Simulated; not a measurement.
# Sc2BC6: what a guessed cell relaxes into, part 2 of 3

Aim: relax a trial structure of Sc2BC6 and see where it ends.

DFT PBE, scalar-relativistic, plane waves, PAW. The steps go on from the part before.

## 4. Rough relaxation on the coarse mesh

Input file input.yaml:

```yaml
crystal:
  lattice:
    - [0.0, 3.84041955, 3.84041955]
    - [3.84041955, 0.0, 3.84041955]
    - [3.84041955, 3.84041955, 0.0]
  atoms:
    - { symbol: Sc, position: [0.25, 0.25, 0.25] }
    - { symbol: Sc, position: [0.75, 0.75, 0.75] }
    - { symbol: B, position: [0.0, 0.0, 0.0] }
    - { symbol: C, position: [0.77910686, 0.22089314, 0.22089314] }
    - { symbol: C, position: [0.22089314, 0.77910686, 0.77910686] }
    - { symbol: C, position: [0.22089314, 0.77910686, 0.22089314] }
    - { symbol: C, position: [0.77910686, 0.22089314, 0.77910686] }
    - { symbol: C, position: [0.22089314, 0.22089314, 0.77910686] }
    - { symbol: C, position: [0.77910686, 0.77910686, 0.22089314] }
basis:
  ecutwfc: 420
kpoints:
  mp_grid: { grid: [4, 4, 4] }
hamiltonian:
  xc: pbe
scf:
  occupations: { method: gaussian, width: 0.1 }
  lower_state_search: "off"
output:
  forces: true
  stress: true
  eigenvalues: true
relax:
  adjacent_minimum: "off"
  f_tol: 0.04
  max_steps: 70
  cell: { stress_tol: 0.4 }
```

On the command line:

```console
$ dft run input.yaml --threads 1 --pin off --max-ram 2048MiB --backend cpu --events-out ev --progress --plain --runs-dir out
```

Log:

```text
Warning: RAYON_NUM_THREADS=1 ignored (pool sized by the plan → 1); use --threads N
Engine: dft, aarch64-unknown-linux-gnu
Pseudopotentials: kind: paw
Pseudopotential: Sc, paw, valence charge 11, recommended cutoff 420 eV (normal), Sc.paw
Pseudopotential: B, paw, valence charge 3, recommended cutoff 420 eV (normal), B.paw
Pseudopotential: C, paw, valence charge 4, recommended cutoff 420 eV (normal), C.paw
Functional definition: PBE
  parameter kappa = 0.804
  parameter beta = 0.06672455060314922
  exchange = pbe_x(kappa = kappa, mu = beta*pi^2/3)
  correlation = pbe_c(beta = beta)
Crystal: 9 atoms, lattice volume = 113.283 Å³
Basis set: ecut = 420 eV, 2229 PW (Γ), exchange–correlation on 80×80×80 points (8 copies of the dense FFT grid, shifted against one another)
Bands: 34, of which v1, the nominal top of the filled ones, is band 25 counted from 1 (24 counted from 0)
Symmetry: 48 space group operations
Space group: Fm-3m (ITA 225), of the structure as read, at distance tolerance 4.8e-5 Å
k-points: 8 of 64
Non-local potential: Sc, projectors of the file, l = 0: 3, l = 1: 2, l = 2: 3, l = 3: 1
Non-local potential: B, projectors of the file, l = 0: 2, l = 1: 2, l = 2: 1
Non-local potential: C, projectors of the file, l = 0: 2, l = 1: 2, l = 2: 1
PAW form: soft (Blöchl's): semilocal exchange-correlation on the pseudo side does not see the compensation charge
PAW one-centre angular grid: Sc, 590 points (default); XC on 64 Gauss nodes
PAW one-centre angular grid: B, 110 points (default); XC on 64 Gauss nodes
PAW one-centre angular grid: C, 110 points (default); XC on 64 Gauss nodes
Initial density: superposition of atomic densities (neutral atoms: chi_scale 0, normalization atom), corrected by the library's trained network
Initial wavefunctions: pseudopotential atomic-orbital guess
Functional: x = pbe(κ = 0.804, μ = 0.2195149727645171), c = pbe(β = 0.06672455060314922)
SCF iter   1: F=—  HF=-5914.929428 eV  |F-HF|=—  |Δ(HF+E_count)|=         —  Δρ=7.92e-3  dr2=4.78e-2  ethr=1.77e-3  ⟨swp⟩=4.0  Hψ=1029  notcnv=0
preconditioner: auto → Kerker (q_TF=auto, 2.373 Å⁻¹)  [metal: Δε(μ)=0.025 eV  Ē_g=7.002 eV  σ=0.100 eV  W_gap=0.14  n_scr=26 (ndim 8)  ℏωp=20.0 eV  f_vac=0.005  D(μ)=9.78/eV (n_scr^D=112)]
SCF iter   2: F=—  HF=-5914.922906 eV  |F-HF|=—  |Δ(HF+E_count)|=   6.52e-3  Δρ=3.89e-3  dr2=1.17e-2  ethr=9.76e-5  ⟨swp⟩=1.2  Hψ=338  notcnv=0
SCF iter   3: F=—  HF=-5914.922280 eV  |F-HF|=—  |Δ(HF+E_count)|=   6.26e-4  Δρ=4.46e-4  dr2=3.03e-4  ethr=2.39e-5  ⟨swp⟩=2.0  Hψ=340  notcnv=0
SCF iter   4: F=—  HF=-5914.922539 eV  |F-HF|=—  |Δ(HF+E_count)|=   2.59e-4  Δρ=1.77e-4  dr2=6.55e-5  ethr=6.19e-7  ⟨swp⟩=2.1  Hψ=345  notcnv=0
SCF iter   5: F=—  HF=-5914.922613 eV  |F-HF|=—  |Δ(HF+E_count)|=   7.35e-5  Δρ=5.76e-5  dr2=8.11e-6  ethr=1.34e-7  ⟨swp⟩=2.0  Hψ=353  notcnv=0
SCF iter   6: F=—  HF=-5914.922619 eV  |F-HF|=—  |Δ(HF+E_count)|=   6.12e-6  Δρ=1.73e-5  dr2=4.86e-7  ethr=1.66e-8  ⟨swp⟩=2.0  Hψ=364  notcnv=0
SCF iter   7: F=-5914.922619 eV  HF=-5914.922619 eV  |F-HF|=4.68e-9  |Δ(HF+E_count)|=   1.46e-7  Δρ=4.47e-6  dr2=2.59e-8  ethr=2.04e-10  ⟨swp⟩=8.4  Hψ=1097  notcnv=0
SCF 1 converged in 7 iterations: F = -5914.922619 eV  dr2 = 2.59e-8
relax step   1: F+E_penalty+E_count = -5914.92261924 eV  Δ(F+E_penalty+E_count) = +0.000e0 eV  max|allowed force component| = 4.215e-1 eV/Å  Δτ_max = 0.0000 Å  P = -18.534 GPa  Ω = 113.283 Å³  (7 SCF iters, dr2 threshold 1.00e-7 eV, accepted)
Crystal: 9 atoms, lattice volume = 97.368 Å³
Basis set: ecut = 420 eV, 1917 PW (Γ), exchange–correlation on 80×80×80 points (8 copies of the dense FFT grid, shifted against one another)
Initial density: handed on by an earlier stage of this run
Initial wavefunctions: those handed on with the density
iter 1 solved again at ethr=1.46e-4 eV; its pass at ethr=3.10e-3 eV (dr2=7.17e-2 eV) is discarded
SCF iter   1: F=—  HF=-5916.440520 eV  |F-HF|=—  |Δ(HF+E_count)|=         —  Δρ=8.30e-3  dr2=7.23e-2  ethr=1.46e-4  ⟨swp⟩=2.0  Hψ=1407  notcnv=0
preconditioner: auto → Kerker (q_TF=auto, 2.433 Å⁻¹)  [metal: Δε(μ)=0.046 eV  Ē_g=7.583 eV  σ=0.100 eV  W_gap=0.25  n_scr=14 (ndim 8)  ℏωp=21.6 eV  f_vac=0.000  D(μ)=8.75/eV (n_scr^D=112)]
SCF iter   2: F=—  HF=-5916.431876 eV  |F-HF|=—  |Δ(HF+E_count)|=   8.64e-3  Δρ=4.28e-3  dr2=1.94e-2  ethr=1.46e-4  ⟨swp⟩=2.1  Hψ=361  notcnv=0
SCF iter   3: F=—  HF=-5916.429800 eV  |F-HF|=—  |Δ(HF+E_count)|=   2.08e-3  Δρ=1.09e-3  dr2=2.13e-3  ethr=3.95e-5  ⟨swp⟩=2.0  Hψ=313  notcnv=0
SCF iter   4: F=—  HF=-5916.429994 eV  |F-HF|=—  |Δ(HF+E_count)|=   1.94e-4  Δρ=3.77e-4  dr2=2.40e-4  ethr=4.34e-6  ⟨swp⟩=2.0  Hψ=348  notcnv=0
SCF iter   5: F=—  HF=-5916.430111 eV  |F-HF|=—  |Δ(HF+E_count)|=   1.17e-4  Δρ=1.06e-4  dr2=1.44e-5  ethr=4.89e-7  ⟨swp⟩=2.0  Hψ=365  notcnv=0
SCF iter   6: F=-5916.430123 eV  HF=-5916.430123 eV  |F-HF|=3.78e-8  |Δ(HF+E_count)|=   1.23e-5  Δρ=1.95e-5  dr2=5.58e-7  ethr=1.84e-9  ⟨swp⟩=5.2  Hψ=1334  notcnv=0
SCF 2 converged in 6 iterations: F = -5916.430123 eV  dr2 = 5.58e-7
relax step   2: F+E_penalty+E_count = -5916.43012300 eV  Δ(F+E_penalty+E_count) = -1.508e0 eV  max|allowed force component| = 4.551e-1 eV/Å  Δτ_max = 0.0558 Å  P = -9.912 GPa  Ω = 97.368 Å³  energy of the carried Pulay correction = +3.033e-2 eV  (6 SCF iters, dr2 threshold 9.00e-7 eV, accepted)
Crystal: 9 atoms, lattice volume = 83.151 Å³
Basis set: ecut = 420 eV, 1639 PW (Γ), exchange–correlation on 80×80×80 points (8 copies of the dense FFT grid, shifted against one another)
iter 1 solved again at ethr=2.60e-4 eV; its pass at ethr=3.10e-3 eV (dr2=1.27e-1 eV) is discarded
SCF iter   1: F=—  HF=-5917.347857 eV  |F-HF|=—  |Δ(HF+E_count)|=         —  Δρ=1.40e-2  dr2=1.27e-1  ethr=2.60e-4  ⟨swp⟩=1.1  Hψ=1435  notcnv=0
preconditioner: auto → none  [insulator: Δε(μ)=0.147 eV  Ē_g=8.171 eV  σ=0.100 eV  W_gap=0.53  n_scr=14 (ndim 8)  ℏωp=23.4 eV  f_vac=0.000  D(μ)=5.72/eV (n_scr^D=58)  ε∞_Penn≈9.2]
SCF iter   2: F=—  HF=-5917.321826 eV  |F-HF|=—  |Δ(HF+E_count)|=   2.60e-2  Δρ=4.88e-3  dr2=1.26e-2  ethr=2.59e-4  ⟨swp⟩=2.1  Hψ=435  notcnv=0
SCF iter   3: F=—  HF=-5917.321633 eV  |F-HF|=—  |Δ(HF+E_count)|=   1.92e-4  Δρ=2.06e-3  dr2=1.97e-3  ethr=2.58e-5  ⟨swp⟩=2.0  Hψ=364  notcnv=0
SCF iter   4: F=—  HF=-5917.321931 eV  |F-HF|=—  |Δ(HF+E_count)|=   2.98e-4  Δρ=2.53e-4  dr2=3.87e-5  ethr=4.02e-6  ⟨swp⟩=2.2  Hψ=350  notcnv=0
SCF iter   5: F=—  HF=-5917.321949 eV  |F-HF|=—  |Δ(HF+E_count)|=   1.81e-5  Δρ=6.67e-5  dr2=3.21e-6  ethr=7.90e-8  ⟨swp⟩=2.0  Hψ=367  notcnv=0
SCF iter   6: F=-5917.321949 eV  HF=-5917.321949 eV  |F-HF|=8.36e-8  |Δ(HF+E_count)|=   1.37e-7  Δρ=1.65e-5  dr2=2.62e-7  ethr=1.84e-9  ⟨swp⟩=6.4  Hψ=1153  notcnv=0
SCF 3 converged in 6 iterations: F = -5917.321949 eV  dr2 = 2.62e-7
relax step   3: F+E_penalty+E_count = -5917.32194932 eV  Δ(F+E_penalty+E_count) = -8.918e-1 eV  max|allowed force component| = 1.447e0 eV/Å  Δτ_max = 0.0914 Å  P = +3.308 GPa  Ω = 83.151 Å³  energy of the carried Pulay correction = +6.159e-2 eV  (6 SCF iters, dr2 threshold 9.00e-7 eV, accepted)
[... 12 lines left out ...]
relax step   4: F+E_penalty+E_count = -5917.68263150 eV  Δ(F+E_penalty+E_count) = -3.607e-1 eV  max|allowed force component| = 1.866e0 eV/Å  Δτ_max = 0.1607 Å  P = +25.590 GPa  Ω = 70.369 Å³  energy of the carried Pulay correction = +9.383e-2 eV  (6 SCF iters, dr2 threshold 9.00e-7 eV, accepted)
[... 11 lines left out ...]
relax step   5: F+E_penalty+E_count = -5919.00188943 eV  Δ(F+E_penalty+E_count) = -1.319e0 eV  max|allowed force component| = 1.438e0 eV/Å  Δτ_max = 0.1316 Å  P = +5.195 GPa  Ω = 72.886 Å³  energy of the carried Pulay correction = +8.714e-2 eV  (6 SCF iters, dr2 threshold 9.00e-7 eV, accepted)
[... 10 lines left out ...]
relax step   6: F+E_penalty+E_count = -5919.88592448 eV  Δ(F+E_penalty+E_count) = -8.840e-1 eV  max|allowed force component| = 1.742e-1 eV/Å  Δτ_max = 0.1955 Å  P = +5.951 GPa  Ω = 70.712 Å³  energy of the carried Pulay correction = +9.291e-2 eV  (6 SCF iters, dr2 threshold 9.00e-7 eV, accepted)
[... 11 lines left out ...]
relax step   7: F+E_penalty+E_count = -5919.90216034 eV  Δ(F+E_penalty+E_count) = -1.624e-2 eV  max|allowed force component| = 2.963e-1 eV/Å  Δτ_max = 0.0298 Å  P = +0.920 GPa  Ω = 72.178 Å³  energy of the carried Pulay correction = +8.900e-2 eV  (6 SCF iters, dr2 threshold 9.00e-7 eV, accepted)
[... 11 lines left out ...]
relax step   8: F+E_penalty+E_count = -5919.91997129 eV  Δ(F+E_penalty+E_count) = -1.781e-2 eV  max|allowed force component| = 4.622e-2 eV/Å  Δτ_max = 0.0195 Å  P = +0.845 GPa  Ω = 72.405 Å³  energy of the carried Pulay correction = +8.840e-2 eV  (6 SCF iters, dr2 threshold 9.00e-7 eV, accepted)
[... 12 lines left out ...]
relax step   9: F+E_penalty+E_count = -5919.92074062 eV  Δ(F+E_penalty+E_count) = -7.693e-4 eV  max|allowed force component| = 8.398e-3 eV/Å  Δτ_max = 0.0041 Å  P = +0.215 GPa  Ω = 72.717 Å³  energy of the carried Pulay correction = +8.758e-2 eV  (6 SCF iters, dr2 threshold 9.00e-7 eV, accepted)
Basis set: ecut = 420 eV, 1411 PW (Γ), exchange–correlation on 64×64×64 points (8 copies of the dense FFT grid, shifted against one another)
Initial wavefunctions: pseudopotential atomic-orbital guess (no wavefunctions were taken with the density)
iter 1 solved again at ethr=1.18e-7 eV; its pass at ethr=3.10e-3 eV (dr2=5.79e-5 eV) is discarded
SCF iter   1: F=—  HF=-5919.903118 eV  |F-HF|=—  |Δ(HF+E_count)|=         —  Δρ=5.98e-4  dr2=3.58e-5  ethr=1.18e-7  ⟨swp⟩=2.6  Hψ=1661  notcnv=0
preconditioner: auto → none  [insulator: Δε(μ)=0.241 eV  Ē_g=15.628 eV  σ=0.100 eV  W_gap=0.80  n_scr=14 (ndim 8)  ℏωp=29.2 eV  f_vac=0.000  D(μ)=1.42/eV (n_scr^D=8)  ε∞_Penn≈4.5]
SCF iter   2: F=—  HF=-5919.903204 eV  |F-HF|=—  |Δ(HF+E_count)|=   8.60e-5  Δρ=2.97e-4  dr2=7.68e-6  ethr=7.31e-8  ⟨swp⟩=2.2  Hψ=359  notcnv=0
SCF iter   3: F=—  HF=-5919.903238 eV  |F-HF|=—  |Δ(HF+E_count)|=   3.35e-5  Δρ=6.43e-5  dr2=1.65e-6  ethr=1.57e-8  ⟨swp⟩=2.0  Hψ=402  notcnv=0
SCF iter   4: F=—  HF=-5919.903242 eV  |F-HF|=—  |Δ(HF+E_count)|=   4.26e-6  Δρ=7.21e-6  dr2=1.18e-8  ethr=3.37e-9  ⟨swp⟩=2.0  Hψ=373  notcnv=0
iter 5 did not close the SCF: its close was put off for the readings that it lacked (scf_convergence_deferred on its scf_iter line)
SCF iter   5: F=-5919.903242 eV  HF=-5919.903242 eV  |F-HF|=3.37e-10  |Δ(HF+E_count)|=   1.07e-8  Δρ=1.78e-6  dr2=8.05e-10  ethr=2.41e-11  ⟨swp⟩=2.0  Hψ=398  notcnv=0
SCF iter   6: F=-5919.903242 eV  HF=-5919.903242 eV  |F-HF|=3.64e-12  |Δ(HF+E_count)|=  5.31e-10  Δρ=1.60e-7  dr2=5.16e-12  ethr=1.64e-12  ⟨swp⟩=2.1  Hψ=849  notcnv=0
SCF 10 converged in 6 iterations: F = -5919.903242 eV  dr2 = 5.16e-12
relax step  10: F+E_penalty+E_count = -5919.90324191 eV  Δ(F+E_penalty+E_count) = +1.750e-2 eV  max|allowed force component| = 1.141e-3 eV/Å  Δτ_max = 0.0000 Å  P = -0.155 GPa  Ω = 72.717 Å³  stress off target by 1.55e-1 GPa  SCF on the basis re-selected at this cell (its energy is not comparable with the rows above)  (6 SCF iters)
basis re-selected at this cell: Δ(F+E_penalty+E_count) = +1.750e-2 eV, ΔP = -0.370 GPa vs the last step (what re-selecting the basis moved, of the pressure what is left beyond the Pulay correction that the steps carried, after the strain that the cell walked since its last selection, with what the two solves' SCF thresholds leave and, on support functions, any second-order correction that the steps lacked; it is no measure of the basis error at this ecutwfc). The dense FFT grid was sized anew with the basis: this SCF ran on 32×32×32 points, the steps before it on 40×40×40, so part of this shift can come from that change (see relax.cell in the input reference). This SCF's stress stands 1.55e-1 GPa from its target on what of the cell is left free (relax.cell.stress_tol is 4.00e-1 GPa) and its largest allowed force component is 1.14e-3 eV/Å (relax.f_tol is 4.00e-2 eV/Å): within both
SCF converged after 6 iterations
Free energy (F): -5919.903242 eV
Harris-Foulkes:  -5919.903242 eV  (|F-HF|=3.64e-12)
Internal energy: -5919.896133 eV  (E = F + TS)
E sigma→0 (E₀):  -5919.899687 eV
Entropy (-TS):   -0.007109 eV (-0.790 meV/atom)
Fermi energy:    15.313540 eV
--- Per-component energies (eV) ---
  E_band       = -56.843185
  E_kinetic    = 1097.195242
  E_local      = -1615.855710  (includes V_loc(G=0)·N_el)
  E_nonlocal   = 337.609703
  E_hartree    = 525.430166
  E_xc         = -532.031457
  E_vxc        = -658.382300  (∫ρ·V_xc dr)
  E_paw        = -2579.460116  (= ΣΔE_a)
  E_vpaw       = -268.270490  (= ΣTr[D̂ρ^β])
  E_aug_tail   = 0.000053  (compensation charges beyond the density's cutoff)
  E_ewald      = -3152.784014
  E_smearing   = -0.007109  (= −TS)
  E_closure    = 0.000000  (closes the sum)
  Σ components = -5919.903242   (vs F -5919.903242, Δ=0.00e0)
--- Forces (eV/Å), atoms counted from 1 ---
  atom   1  Sc     0.00000000     0.00000000    -0.00000000
  atom   2  Sc     0.00000000    -0.00000000     0.00000000
  atom   3  B     -0.00000000     0.00000000    -0.00000000
  atom   4  C      0.00114069     0.00000000    -0.00000000
  atom   5  C     -0.00114069     0.00000000     0.00000000
  atom   6  C     -0.00000000     0.00114069     0.00000000
  atom   7  C      0.00000000    -0.00114069    -0.00000000
  atom   8  C     -0.00000000    -0.00000000     0.00114069
  atom   9  C      0.00000000     0.00000000    -0.00114069
  max |Σ_I F_I| component: 7.16e-17 eV/Å
--- Stress (GPa, compression-positive) ---
       -0.155203       0.000000       0.000000
        0.000000      -0.155203       0.000000
        0.000000       0.000000      -0.155203
  P = ⅓ Tr σ = -0.1552 GPa (-1.552 kbar)
--- Band table (eV; the first three rows and the last of 8) ---
  k-point 0: bands = ["-34.3937", "-34.3260", "-13.2582", "-13.2582", "-13.2582", "-13.0628", "-13.0628", "-13.0628", "-4.8706", "2.0125", "2.0125", "2.0125", "3.1166", "7.0782", "7.0782", "8.1121", "8.1121", "8.1121", "8.1462", "8.1462", "8.1462", "15.4561", "15.5720", "15.5720", "15.5720", "17.2330", "17.2330", "17.2330", "17.6378", "17.6378", "18.6290", "18.6290", "19.1478", "19.1478"]
  k-point 1: bands = ["-34.3835", "-34.3357", "-13.2485", "-13.2329", "-13.2329", "-13.1168", "-13.0944", "-13.0944", "-4.5996", "0.8715", "2.1481", "2.1481", "4.6619", "5.9950", "5.9950", "7.0550", "8.3092", "8.3286", "8.3286", "10.0466", "10.0466", "13.4123", "13.4123", "15.8160", "16.0788", "17.3750", "17.3750", "17.7398", "17.7398", "17.8429", "18.1339", "18.6191", "18.6191", "18.8804"]
  k-point 2: bands = ["-34.3594", "-34.3593", "-13.2247", "-13.1836", "-13.1733", "-13.1733", "-13.1602", "-13.1602", "-4.3085", "0.3248", "2.2928", "2.2928", "5.4823", "5.4823", "5.6280", "5.8572", "8.6236", "8.6236", "9.2236", "11.7691", "11.7691", "12.4274", "12.4274", "14.7586", "15.1329", "15.1329", "16.1212", "17.5063", "18.0227", "18.0227", "18.1088", "18.1088", "18.5044", "18.5812"]
  k-point 7: bands = ["-34.3591", "-34.3591", "-13.3880", "-13.3533", "-13.1746", "-13.1746", "-13.0071", "-12.9974", "-4.1492", "1.3534", "1.3534", "1.5092", "3.5214", "5.9864", "7.6724", "7.6724", "9.1411", "9.3363", "9.3363", "9.3886", "10.9156", "12.7289", "12.7289", "13.6771", "14.7884", "15.3735", "15.7985", "15.7985", "17.0113", "17.0113", "17.5977", "17.6258", "19.1249", "19.1742"]
--- Relaxed structure (9 steps of the walk, 9 accepted, 1 SCFs on fresh bases) ---
  F+E_penalty+E_count = -5919.90324191 eV   max|allowed force component| = 1.141e-3 eV/Å   (the final SCF, on the basis selected at the relaxed cell)
  cell:  # Å, volume = 72.7169 Å³
    - [-1.401228049556639e-34, 3.312849775203245, 3.312849775203245]
    - [3.312849775203245, 3.3756847123036843e-34, 3.312849775203245]
    - [3.312849775203245, 3.312849775203245, -3.483960627492359e-33]
  atoms:
    - { symbol: Sc, position: [0.25, 0.25, 0.25] }
    - { symbol: Sc, position: [0.75, 0.75, 0.75] }
    - { symbol: B, position: [3.061532749999939e-18, 4.51701553278679e-19, -1.7566171516393096e-18] }
    - { symbol: C, position: [0.6972541365748772, 0.30274586342512283, 0.3027458634251228] }
    - { symbol: C, position: [0.3027458634251229, 0.6972541365748771, 0.6972541365748772] }
    - { symbol: C, position: [0.30274586342512283, 0.6972541365748772, 0.3027458634251228] }
    - { symbol: C, position: [0.6972541365748771, 0.3027458634251229, 0.6972541365748772] }
    - { symbol: C, position: [0.30274586342512283, 0.30274586342512283, 0.6972541365748772] }
    - { symbol: C, position: [0.6972541365748771, 0.6972541365748771, 0.3027458634251229] }
```

It took 50 s on 1 thread of Arm Neoverse N1, shared host; peak memory 0.45 GiB.

Relaxation path:

```
step  energy from step 1 (eV/cell)  largest force component (eV/Å)  pressure (GPa)  volume (Å³)
   1                        0.0000                          0.4215          -18.53       113.28
   2                       -1.5075                          0.4551           -9.91        97.37
   3                       -2.3993                          1.4471            3.31        83.15
   4                       -2.7600                          1.8664           25.59        70.37
   5                       -4.0793                          1.4375            5.20        72.89
   6                       -4.9633                          0.1742            5.95        70.71
   7                       -4.9795                          0.2963            0.92        72.18
   8                       -4.9974                          0.0462            0.84        72.41
   9                       -4.9981                          0.0084            0.22        72.72
  10                       -4.9806                          0.0011           -0.16        72.72
```

Step 1 is the start. Step 10 repeats the geometry before it on a plane-wave basis chosen anew for that cell, so its energy need not be comparable with the rows above.

Lengths and angles in the start's conventional setting:

|  | before | after | change |
| --- | --- | --- | --- |
| a (Å) | 7.681 | 6.626 | -13.7 % |
| b (Å) | 7.681 | 6.626 | -13.7 % |
| c (Å) | 7.681 | 6.626 | -13.7 % |
| volume (Å³/atom) | 12.59 | 8.08 | -35.8 % |
| shortest distance (Å) | 1.697 | 1.848 | +8.9 % |
| space group (0.01 Å) | Fm-3m | Fm-3m | same |

The run keeps the 48 symmetry operations of the start, so it could not have lowered the symmetry.

## 5. Spin check on a coarse mesh

Input file input.yaml:

```yaml
crystal:
  lattice:
    - [0.0, 3.3128497752, 3.3128497752]
    - [3.3128497752, 0.0, 3.3128497752]
    - [3.3128497752, 3.3128497752, 0.0]
  atoms:
    - { symbol: Sc, position: [0.25, 0.25, 0.25] }
    - { symbol: Sc, position: [0.75, 0.75, 0.75] }
    - { symbol: B, position: [0.0, 0.0, 0.0] }
    - { symbol: C, position: [0.6972541366, 0.3027458634, 0.3027458634], spin: 1.0 }
    - { symbol: C, position: [0.3027458634, 0.6972541366, 0.6972541366], spin: 1.0 }
    - { symbol: C, position: [0.3027458634, 0.6972541366, 0.3027458634], spin: 1.0 }
    - { symbol: C, position: [0.6972541366, 0.3027458634, 0.6972541366], spin: 1.0 }
    - { symbol: C, position: [0.3027458634, 0.3027458634, 0.6972541366], spin: 1.0 }
    - { symbol: C, position: [0.6972541366, 0.6972541366, 0.3027458634], spin: 1.0 }
basis:
  ecutwfc: 420
kpoints:
  mp_grid: { grid: [4, 4, 4] }
hamiltonian:
  xc: pbe
scf:
  occupations: { method: gaussian, width: 0.1 }
  lower_state_search: "off"
output:
  forces: true
  stress: true
  eigenvalues: true
  populations: true
magnetization:
  spin_polarized: true
```

On the command line:

```console
$ dft run input.yaml --threads 1 --pin off --max-ram 2048MiB --backend cpu --events-out ev --progress --plain --runs-dir out
```

Log (excerpt; [...] marks lines left out):

```text
[...]
SCF converged after 14 iterations
Magnetization: -0.0000 μB (24.5000 up, 24.5000 down)
Absolute magnetization: 0.0000 μB (∫|ρ↑−ρ↓|, with the PAW one-centre terms)
Spin contamination: 0.0000 ħ² per cell (⟨S²⟩ above its minimum at these occupations)
[...]
Free energy (F): -5919.903242 eV
[...]
E sigma→0 (E₀):  -5919.899687 eV
Entropy (-TS):   -0.007109 eV (-0.790 meV/atom)
Fermi energy:    15.313540 eV
[...]
--- Band table (eV; the first three rows and the last of 16) ---
[...]
--- Löwdin populations: 9 sites ---
  site symbol       q [e]    m [muB]
     0     Sc     10.2606     0.0000
     1     Sc     10.2606     0.0000
     2      B      2.8796    -0.0000
     3      C      4.2328    -0.0000
     4      C      4.2328    -0.0000
     5      C      4.2328    -0.0000
     6      C      4.2328    -0.0000
     7      C      4.2328    -0.0000
     8      C      4.2328    -0.0000
  spilling = 0.004136 (of n_electrons = 49.000000)
```

Run time: 11 s. Hardware: 1 thread of Arm Neoverse N1, shared host; peak memory 0.4 GiB.

Site by site:

```
atom  Löwdin electrons
 Sc1             10.26
 Sc2             10.26
  B3              2.88
  C4              4.23
  C5              4.23
  C6              4.23
  C7              4.23
  C8              4.23
  C9              4.23
```

The Löwdin counts miss 0.20 of the 49 electrons, which the atomic orbitals do not span, so they are no charges.

The same cell is solved with trial moments on C. The largest site moment that stays is 0.00 μB and the cell's total 0.00 μB. The workflow keeps spin only above 0.25 μB on a site, so the next run goes without spin.

(Continued in part 3 of 3.)
